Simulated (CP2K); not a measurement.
**InAg under changes of volume**

One of the cells (20.797 Å³/atom); the others are scaled copies at fixed shape and fractional positions:

```
In Ag
1.0
     3.46479    0.00000    0.00000
     0.00000    3.46479    0.00000
     0.00000    0.00000    3.46479
In Ag
1 1
Cartesian
  1.7324 1.7324 1.7324
  0.0000 0.0000 0.0000
```

The cell comes from a database or a generator and needn't be the stable form of this composition.

* Program: CP2K 2026.2
* Functional: LDA
* Potentials or basis: GTH_POTENTIALS In GTH-PADE-q13, Ag GTH-PADE-q11; TZVP-MOLOPT-PBE-GTH basis
* Density cutoff: 6123 eV
* k mesh: 8 × 8 × 8
* Occupations: methfessel-paxton, width 0.1 eV
* Spin: no spin polarisation

```tsv
volume (Å³/atom)	energy over the lowest point (meV/atom)	pressure (GPa)
19.549	0.00	-1.1
19.965	5.01	-2.7
20.381	13.90	-4.1
20.797	26.06	-5.2
21.213	?	?
21.629	58.00	-7.0
22.045	77.11	-7.7
```

What does the run at 21.213 Å³/atom give?

Energy over the lowest point 40.90 meV/atom; pressure -6.2 GPa.

Worked out: A Birch-Murnaghan fit of order 3 (a polynomial in V^(-2/3)) to the other rows has its minimum at 19.29 Å³/atom, just outside them, with B0 = V·E''(V) = 89 GPa and B' = 6.4. It gives 40.88 meV/atom at 21.213 Å³/atom, against the run's 40.90, and -dE/dV = -6.2 GPa, against -6.2.

Caveats: the basis of atomic orbitals isn't converged, which shifts pressures, moduli and gaps.

Cost: 7 timed runs behind this (LDA single point; inputs of 2 atoms) needed 62 s to 1.9 min of wall time each (median 74 s), on one thread of Arm Neoverse V2. Launch command: `OMP_NUM_THREADS=1 cp2k.psmp -i inag_eos.inp -o inag_eos.out`. The hosts were shared, so the times are rough.
